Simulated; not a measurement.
**Y3Ir: one candidate structure**

Aim: relax Y3Ir from this start, structure listed in a database for this formula (Pnma, No. 62), and see where it ends.

Method: DFT PBE, scalar-relativistic, plane waves, PAW.

### 1 The starting structure

It takes space group Pnma (No. 62, orthorhombic). The conventional cell has a = 7.261 Å, b = 9.285 Å, c = 6.458 Å, α = 90.00°, β = 90.00°, γ = 90.00°. Around Y (site symmetry m) lie 2 Ir at 2.75 to 2.86 Å. 

Coordinates:

```
CELL_PARAMETERS angstrom
7.26138 0.00000 0.00000
0.00000 9.28459 0.00000
0.00000 0.00000 6.45822
ATOMIC_POSITIONS crystal
Y 0.03825 0.25000 0.63075
Y 0.96175 0.75000 0.36925
Y 0.46175 0.75000 0.13075
Y 0.53825 0.25000 0.86925
Y 0.17409 0.06460 0.17676
Y 0.82591 0.93540 0.82324
Y 0.32591 0.93540 0.67676
Y 0.82591 0.56460 0.82324
Y 0.67409 0.06460 0.32324
Y 0.17409 0.43540 0.17676
Y 0.67409 0.43540 0.32324
Y 0.32591 0.56460 0.67676
Ir 0.38516 0.25000 0.46145
Ir 0.61484 0.75000 0.53855
Ir 0.11484 0.75000 0.96145
Ir 0.88516 0.25000 0.03855
```

### 2 A first look at the start

Contents of input.yaml:

```yaml
crystal:
  lattice:
    - [7.26137832, 0.0, 0.0]
    - [0.0, 9.28459289, 0.0]
    - [0.0, 0.0, 6.4582236]
  atoms:
    - { symbol: "Y", position: [0.0382539, 0.25, 0.63074853] }
    - { symbol: "Y", position: [0.9617461, 0.75, 0.36925147] }
    - { symbol: "Y", position: [0.4617461, 0.75, 0.13074853] }
    - { symbol: "Y", position: [0.5382539, 0.25, 0.86925147] }
    - { symbol: "Y", position: [0.174094, 0.06460048, 0.17675846] }
    - { symbol: "Y", position: [0.825906, 0.93539952, 0.82324154] }
    - { symbol: "Y", position: [0.325906, 0.93539952, 0.67675846] }
    - { symbol: "Y", position: [0.825906, 0.56460048, 0.82324154] }
    - { symbol: "Y", position: [0.674094, 0.06460048, 0.32324154] }
    - { symbol: "Y", position: [0.174094, 0.43539952, 0.17675846] }
    - { symbol: "Y", position: [0.674094, 0.43539952, 0.32324154] }
    - { symbol: "Y", position: [0.325906, 0.56460048, 0.67675846] }
    - { symbol: Ir, position: [0.38516253, 0.25, 0.46145489] }
    - { symbol: Ir, position: [0.61483747, 0.75, 0.53854511] }
    - { symbol: Ir, position: [0.11483747, 0.75, 0.96145489] }
    - { symbol: Ir, position: [0.88516253, 0.25, 0.03854511] }
basis:
  ecutwfc: 420
kpoints:
  mp_grid: { grid: [4, 2, 4] }
hamiltonian:
  xc: pbe
scf:
  occupations: { method: gaussian, width: 0.1 }
  lower_state_search: "off"
output:
  forces: true
  stress: true
  eigenvalues: true
```

Launch:

```bash
> dft run input.yaml --threads 4 --pin off --max-ram 10240MiB --backend cpu --events-out ev --progress --plain --runs-dir out
```

Log, shortened:

```text
Warning: RAYON_NUM_THREADS=4 ignored (pool sized by the plan → 4); use --threads N
[...]
Pseudopotentials: kind: paw
Pseudopotential: Y, paw, valence charge 11, recommended cutoff 420 eV (normal), Y.paw
Pseudopotential: Ir, paw, valence charge 17, recommended cutoff 420 eV (normal), Ir.paw
Functional definition: PBE
[...]
Crystal: 16 atoms, lattice volume = 435.407 Å³
Basis set: ecut = 420 eV, 8499 PW (Γ), exchange–correlation on 100×128×90 points (8 copies of the dense FFT grid, shifted against one another)
Bands: 120, of which v1, the nominal top of the filled ones, is band 100 counted from 1 (99 counted from 0)
Symmetry: 8 space group operations
Space group: Pnma (ITA 62), of the structure as read, at distance tolerance 7.6e-5 Å
k-points: 18 of 32
[...]
SCF iter   1: F=—  HF=-93934.366339 eV  |F-HF|=—  |Δ(HF+E_count)|=         —  Δρ=3.67e-3  dr2=1.14e-1  ethr=1.77e-3  ⟨swp⟩=6.6  Hψ=7666  notcnv=0
[...]
SCF iter   7: F=-93934.370602 eV  HF=-93934.370602 eV  |F-HF|=1.70e-9  |Δ(HF+E_count)|=   5.98e-8  Δρ=2.18e-6  dr2=2.57e-8  ethr=5.00e-11  ⟨swp⟩=9.1  Hψ=8144  notcnv=0
[...]
SCF converged after 7 iterations
Free energy (F): -93934.370602 eV
[...]
E sigma→0 (E₀):  -93934.322840 eV
Entropy (-TS):   -0.095524 eV (-5.970 meV/atom)
Fermi energy:    11.825020 eV
[...]
--- Forces (eV/Å), atoms counted from 1 ---
  atom   1  Y     -0.08958516     0.00000000     0.04654102
  atom   2  Y      0.08958516    -0.00000000    -0.04654102
  atom   3  Y      0.08958516    -0.00000000     0.04654102
  atom   4  Y     -0.08958516     0.00000000    -0.04654102
  atom   5  Y      0.05179937    -0.07889781    -0.03148056
  atom   6  Y     -0.05179937     0.07889781     0.03148056
  atom   7  Y     -0.05179937     0.07889781    -0.03148056
  atom   8  Y     -0.05179937    -0.07889781     0.03148056
[...]
--- Stress (GPa, compression-positive) ---
        0.087933      -0.000000      -0.000000
       -0.000000      -0.024895       0.000000
       -0.000000       0.000000       0.060988
  P = ⅓ Tr σ = 0.0413 GPa (0.413 kbar)
--- Band table (eV; the first three rows and the last of 18) ---
[...]
```

It took 17 s on 4 threads of Arm Neoverse V1, shared host; peak memory 1.7 GiB.

The probe gives pressure 0.0 GPa, largest force 0.11 eV/Å, gap on this mesh none (metal). By this gap the next run takes a mesh of 6×4×6.

### 3 Relaxing cell and atoms

input.yaml: that of step 2 with these lines changed.

```diff
@@ -25,3 +25,3 @@
 kpoints:
-  mp_grid: { grid: [4, 2, 4] }
+  mp_grid: { grid: [6, 4, 6] }
 hamiltonian:
@@ -30,3 +30,2 @@
   occupations: { method: gaussian, width: 0.1 }
-  lower_state_search: "off"
 output:
@@ -35 +34,6 @@
   eigenvalues: true
+relax:
+  adjacent_minimum: "off"
+  f_tol: 0.01
+  max_steps: 80
+  cell: { stress_tol: 0.05 }
```

Launch:

```bash
> dft run input.yaml --threads 4 --pin off --max-ram 10240MiB --backend cpu --events-out ev --progress --plain --runs-dir out
```

Log:

```text
Warning: RAYON_NUM_THREADS=4 ignored (pool sized by the plan → 4); use --threads N
Engine: dft, aarch64-unknown-linux-gnu
[... 4 set-up lines as earlier in the session ...]
  parameter kappa = 0.804
  parameter beta = 0.06672455060314922
  exchange = pbe_x(kappa = kappa, mu = beta*pi^2/3)
  correlation = pbe_c(beta = beta)
Crystal: 16 atoms, lattice volume = 435.407 Å³
Basis set: ecut = 420 eV, 8499 PW (Γ), exchange–correlation on 100×128×90 points (8 copies of the dense FFT grid, shifted against one another)
Bands: 120, of which v1, the nominal top of the filled ones, is band 100 counted from 1 (99 counted from 0)
[... 2 set-up lines as earlier in the session ...]
k-points: 48 of 144
Non-local potential: Y, projectors of the file, l = 0: 3, l = 1: 2, l = 2: 2, l = 3: 1
Non-local potential: Ir, projectors of the file, l = 0: 3, l = 1: 2, l = 2: 2, l = 3: 1
PAW form: soft (Blöchl's): semilocal exchange-correlation on the pseudo side does not see the compensation charge
PAW one-centre angular grid: Y, 590 points (default); XC on 64 Gauss nodes
PAW one-centre angular grid: Ir, 590 points (default); XC on 64 Gauss nodes
Initial density: superposition of atomic densities (neutral atoms: chi_scale 0, normalization atom), corrected by the library's trained network
Initial wavefunctions: pseudopotential atomic-orbital guess
Functional: x = pbe(κ = 0.804, μ = 0.2195149727645171), c = pbe(β = 0.06672455060314922)
SCF iter   1: F=—  HF=-93934.382474 eV  |F-HF|=—  |Δ(HF+E_count)|=         —  Δρ=3.65e-3  dr2=1.02e-1  ethr=1.77e-3  ⟨swp⟩=6.6  Hψ=20609  notcnv=0
preconditioner: auto → Kerker (q_TF=auto, 2.397 Å⁻¹)  [metal: Δε(μ)=0.009 eV  Ē_g=3.340 eV  σ=0.100 eV  W_gap=0.05  n_scr=98 (ndim 8)  ℏωp=15.1 eV  f_vac=0.000  D(μ)=17.42/eV (n_scr^D=136)]
SCF iter   2: F=—  HF=-93934.395943 eV  |F-HF|=—  |Δ(HF+E_count)|=   1.35e-2  Δρ=2.35e-3  dr2=4.22e-2  ethr=5.10e-5  ⟨swp⟩=2.0  Hψ=7959  notcnv=0  defer=2
SCF iter   3: F=—  HF=-93934.391329 eV  |F-HF|=—  |Δ(HF+E_count)|=   4.61e-3  Δρ=5.96e-4  dr2=2.45e-3  ethr=2.11e-5  ⟨swp⟩=2.0  Hψ=6917  notcnv=0  defer=2
SCF iter   4: F=—  HF=-93934.391111 eV  |F-HF|=—  |Δ(HF+E_count)|=   2.18e-4  Δρ=2.59e-4  dr2=5.42e-4  ethr=1.23e-6  ⟨swp⟩=2.0  Hψ=6921  notcnv=0  defer=2
SCF iter   5: F=—  HF=-93934.391046 eV  |F-HF|=—  |Δ(HF+E_count)|=   6.50e-5  Δρ=5.40e-5  dr2=1.60e-5  ethr=2.71e-7  ⟨swp⟩=2.0  Hψ=6851  notcnv=0  defer=2
SCF iter   6: F=—  HF=-93934.390657 eV  |F-HF|=—  |Δ(HF+E_count)|=   3.89e-4  Δρ=1.02e-5  dr2=6.05e-7  ethr=8.01e-9  ⟨swp⟩=2.1  Hψ=7317  notcnv=0  defer=2
SCF iter   7: F=-93934.390657 eV  HF=-93934.390657 eV  |F-HF|=2.84e-9  |Δ(HF+E_count)|=   6.45e-8  Δρ=2.33e-6  dr2=2.91e-8  ethr=5.00e-11  ⟨swp⟩=9.0  Hψ=21580  notcnv=0
SCF 1 converged in 7 iterations: F = -93934.390657 eV  dr2 = 2.91e-8
relax step   1: F+E_penalty+E_count = -93934.39065719 eV  Δ(F+E_penalty+E_count) = +0.000e0 eV  max|allowed force component| = 8.732e-2 eV/Å  Δτ_max = 0.0000 Å  P = +0.069 GPa  Ω = 435.407 Å³  (7 SCF iters, dr2 threshold 1.00e-7 eV, accepted)
[... 13 lines left out ...]
relax step   2: F+E_penalty+E_count = -93934.39114465 eV  Δ(F+E_penalty+E_count) = -4.875e-4 eV  max|allowed force component| = 9.736e-2 eV/Å  Δτ_max = 0.0406 Å  P = +0.136 GPa  Ω = 432.362 Å³  energy of the carried Pulay correction = +2.344e-4 eV  (6 SCF iters, dr2 threshold 4.77e-7 eV, accepted)
[... 11 lines left out ...]
relax step   3: F+E_penalty+E_count = -93934.40513234 eV  Δ(F+E_penalty+E_count) = -1.399e-2 eV  max|allowed force component| = 2.527e-2 eV/Å  Δτ_max = 0.0201 Å  P = -0.034 GPa  Ω = 434.619 Å³  energy of the carried Pulay correction = +6.048e-5 eV  (6 SCF iters, dr2 threshold 5.92e-7 eV, accepted)
[... 11 lines left out ...]
relax step   4: F+E_penalty+E_count = -93934.40591511 eV  Δ(F+E_penalty+E_count) = -7.828e-4 eV  max|allowed force component| = 9.384e-3 eV/Å  Δτ_max = 0.0094 Å  P = -0.003 GPa  Ω = 434.859 Å³  energy of the carried Pulay correction = +4.207e-5 eV  (6 SCF iters, dr2 threshold 3.99e-8 eV, accepted)
[... 10 lines left out ...]
relax step   5: F+E_penalty+E_count = -93934.40664361 eV  Δ(F+E_penalty+E_count) = -7.285e-4 eV  max|allowed force component| = 5.859e-3 eV/Å  Δτ_max = 0.0045 Å  P = +0.012 GPa  Ω = 434.678 Å³  energy of the carried Pulay correction = +5.598e-5 eV  (6 SCF iters, dr2 threshold 2.89e-8 eV, accepted)
[... 17 lines left out ...]
relax step   6: F+E_penalty+E_count = -93934.40658268 eV  Δ(F+E_penalty+E_count) = +6.093e-5 eV  max|allowed force component| = 5.867e-3 eV/Å  Δτ_max = 0.0000 Å  P = +0.012 GPa  Ω = 434.678 Å³  stress off target by 3.86e-2 GPa  SCF on the basis re-selected at this cell (its energy is not comparable with the rows above)  (8 SCF iters)
basis re-selected at this cell: Δ(F+E_penalty+E_count) = +6.093e-5 eV, ΔP = +0.000 GPa vs the last step (what re-selecting the basis moved, of the pressure what is left beyond the Pulay correction that the steps carried, after the strain that the cell walked since its last selection, with what the two solves' SCF thresholds leave and, on support functions, any second-order correction that the steps lacked; it is no measure of the basis error at this ecutwfc). This SCF's stress stands 3.86e-2 GPa from its target on what of the cell is left free (relax.cell.stress_tol is 5.00e-2 GPa) and its largest allowed force component is 5.87e-3 eV/Å (relax.f_tol is 1.00e-2 eV/Å): within both
SCF converged after 8 iterations
Free energy (F): -93934.406583 eV
Harris-Foulkes:  -93934.406583 eV  (|F-HF|=4.37e-11)
Internal energy: -93934.311054 eV  (E = F + TS)
E sigma→0 (E₀):  -93934.358819 eV
Entropy (-TS):   -0.095528 eV (-5.971 meV/atom)
Fermi energy:    11.831815 eV
--- Per-component energies (eV) ---
  E_band       = -2347.382035
  E_kinetic    = 6151.729913
  E_local      = -15802.831354  (includes V_loc(G=0)·N_el)
  E_nonlocal   = 900.215551
  E_hartree    = 5781.882493
  E_xc         = -3151.895970
  E_vxc        = -3588.897739  (∫ρ·V_xc dr)
  E_paw        = -70800.319746  (= ΣΔE_a)
  E_vpaw       = -1571.363689  (= ΣTr[D̂ρ^β])
  E_aug_tail   = 0.000297  (compensation charges beyond the density's cutoff)
  E_ewald      = -17013.092239
  E_smearing   = -0.095528  (= −TS)
  E_closure    = -0.000000  (closes the sum)
  Σ components = -93934.406583   (vs F -93934.406583, Δ=0.00e0)
--- Forces (eV/Å), atoms counted from 1 ---
  atom   1  Y      0.00246441    -0.00000000     0.00445486
  atom   2  Y     -0.00246441     0.00000000    -0.00445486
  atom   3  Y     -0.00246441     0.00000000     0.00445486
  atom   4  Y      0.00246441     0.00000000    -0.00445486
  atom   5  Y      0.00274217    -0.00586736    -0.00087639
  atom   6  Y     -0.00274217     0.00586736     0.00087639
  atom   7  Y     -0.00274217     0.00586736    -0.00087639
  atom   8  Y     -0.00274217    -0.00586736     0.00087639
  atom   9  Y      0.00274217    -0.00586736     0.00087639
  atom  10  Y      0.00274217     0.00586736    -0.00087639
  atom  11  Y      0.00274217     0.00586736     0.00087639
  atom  12  Y     -0.00274217    -0.00586736    -0.00087639
  atom  13  Ir    -0.00474881     0.00000000    -0.00356158
  atom  14  Ir     0.00474881    -0.00000000     0.00356158
  atom  15  Ir     0.00474881     0.00000000    -0.00356158
  atom  16  Ir    -0.00474881     0.00000000     0.00356158
  max |Σ_I F_I| component: 4.34e-18 eV/Å
--- Stress (GPa, compression-positive) ---
        0.038627       0.000000      -0.000000
        0.000000       0.011083       0.000000
       -0.000000       0.000000      -0.014153
  P = ⅓ Tr σ = 0.0119 GPa (0.119 kbar)
--- Band table (eV; the first three rows and the last of 48) ---
  k-point 0: bands = ["-79.7430", "-79.7430", "-79.7430", "-79.7430", "-36.6977", "-36.6976", "-36.6959", "-36.6959", "-36.6444", "-36.6443", "-36.6434", "-36.6433", "-36.6173", "-36.6165", "-36.6161", "-36.6159", "-30.7941", "-30.7631", "-30.7567", "-30.7489", "-30.7466", "-30.7430", "-30.7328", "-30.7321", "-30.7055", "-30.6986", "-30.6984", "-30.6928", "-11.0175", "-11.0139", "-11.0057", "-10.9723", "-10.9606", "-10.9597", "-10.9392", "-10.9235", "-10.9081", "-10.9055", "-10.9008", "-10.8764", "-10.8558", "-10.8508", "-10.7730", "-10.7596", "-10.7583", "-10.7422", "-10.7163", "-10.7162", "-10.7099", "-10.7021", "-10.7004", "-10.6875", "-10.6860", "-10.6686", "-10.6640", "-10.6393", "-10.6306", "-10.6291", "-10.6221", "-10.6178", "-10.5860", "-10.5855", "-10.5728", "-10.5502", "6.0047", "7.5014", "8.2562", "8.4179", "8.5476", "8.6880", "8.7383", "8.7532", "8.8161", "8.8213", "8.9149", "9.0493", "9.0915", "9.1417", "9.1516", "9.1729", "9.2424", "9.2570", "9.2809", "9.3111", "9.3614", "9.3805", "9.4800", "9.4985", "9.5027", "9.9270", "10.2174", "10.3604", "10.4838", "11.2535", "11.3475", "11.3619", "11.3940", "11.6411", "11.7287", "11.7678", "11.8273", "11.8695", "12.0358", "12.1030", "12.1105", "12.2303", "12.2814", "12.5852", "12.6781", "12.7342", "12.7868", "13.0987", "13.2056", "13.2411", "13.2663", "13.3732", "13.5446", "13.7035", "13.8992", "13.9378"]
[... 3 lines left out ...]
--- Relaxed structure (5 steps of the walk, 5 accepted, 1 SCFs on fresh bases) ---
  F+E_penalty+E_count = -93934.40658268 eV   max|allowed force component| = 5.867e-3 eV/Å   (the final SCF, on the basis selected at the relaxed cell)
  cell:  # Å, volume = 434.6776 Å³
    - [7.245799854961342, 2.0296472561021112e-33, -1.568363788806177e-33]
    - [2.5951613664461534e-33, 9.333524260048678, 2.5631599158562876e-19]
    - [-1.3948927583563043e-33, 1.782895605146681e-19, 6.427399451870082]
  atoms:
    - { symbol: Y, position: [0.036180121379647934, 0.25, 0.632654303182948] }
    - { symbol: Y, position: [0.9638198786203519, 0.75, 0.36734569681705176] }
    - { symbol: Y, position: [0.46381987862035207, 0.75, 0.13265430318294827] }
    - { symbol: Y, position: [0.5361801213796479, 0.25, 0.867345696817052] }
    - { symbol: Y, position: [0.1754246070943894, 0.06382291983227237, 0.1750487171134362] }
    - { symbol: Y, position: [0.8245753929056105, 0.9361770801677277, 0.8249512828865639] }
    - { symbol: Y, position: [0.3245753929056107, 0.9361770801677277, 0.6750487171134363] }
    - { symbol: Y, position: [0.8245753929056105, 0.5638229198322723, 0.8249512828865639] }
    - { symbol: Y, position: [0.6754246070943895, 0.06382291983227237, 0.32495128288656383] }
    - { symbol: Y, position: [0.1754246070943894, 0.43617708016772766, 0.1750487171134362] }
    - { symbol: Y, position: [0.6754246070943895, 0.43617708016772766, 0.32495128288656383] }
    - { symbol: Y, position: [0.3245753929056107, 0.5638229198322723, 0.6750487171134363] }
    - { symbol: Ir, position: [0.38370263162016105, 0.25, 0.4563942608547053] }
    - { symbol: Ir, position: [0.6162973683798391, 0.75, 0.5436057391452948] }
    - { symbol: Ir, position: [0.11629736837983895, 0.75, 0.9563942608547055] }
    - { symbol: Ir, position: [0.883702631620161, 0.25, 0.043605739145294684] }
```

Wall time 6.3 min (4 threads of Arm Neoverse V1, shared host); peak memory 2.4 GiB.

Relaxation path:

| step | energy from step 1 (eV/cell) | largest force component (eV/Å) | pressure (GPa) | volume (Å³) |
| --- | --- | --- | --- | --- |
| 1 | 0.0000 | 0.0873 | 0.07 | 435.41 |
| 2 | -0.0005 | 0.0974 | 0.14 | 432.36 |
| 3 | -0.0145 | 0.0253 | -0.03 | 434.62 |
| 4 | -0.0153 | 0.0094 | 0.00 | 434.86 |
| 5 | -0.0160 | 0.0059 | 0.01 | 434.68 |
| 6 | -0.0159 | 0.0059 | 0.01 | 434.68 |

Step 1 is the start. Step 6 repeats the geometry before it on a plane-wave basis chosen anew for that cell, so its energy need not be comparable with the rows above.

|  | before | after | change |
| --- | --- | --- | --- |
| a (Å) | 7.261 | 7.246 | -0.2 % |
| b (Å) | 9.285 | 9.334 | +0.5 % |
| c (Å) | 6.458 | 6.427 | -0.5 % |
| volume (Å³/atom) | 27.21 | 27.17 | -0.2 % |
| shortest distance (Å) | 2.746 | 2.761 | +0.6 % |
| space group (0.01 Å) | Pnma | Pnma | same |

The run keeps the 8 symmetry operations of the start, so it could not have lowered the symmetry.

### 4 Results

Formation energies count from the elements, computed with the same settings in runs not shown here.

```
                          quantity                                                                      value
                              cell  a = 7.246 Å, b = 9.334 Å, c = 6.427 Å, α = 90.00°, β = 90.00°, γ = 90.00°
                       space group                                                              Pnma (No. 62)
                            volume                                                              27.17 Å³/atom
                   gap on the mesh                                                               none (metal)
formation energy from the elements                                                             -0.567 eV/atom
```

The space group stayed Pnma, and from the first guess the volume went from 27.21 to 27.17 Å³/atom. With -0.57 eV/atom it lies under the elements, which doesn't yet make it stable against other compounds of them. Spin-orbit coupling is left out for Ir.
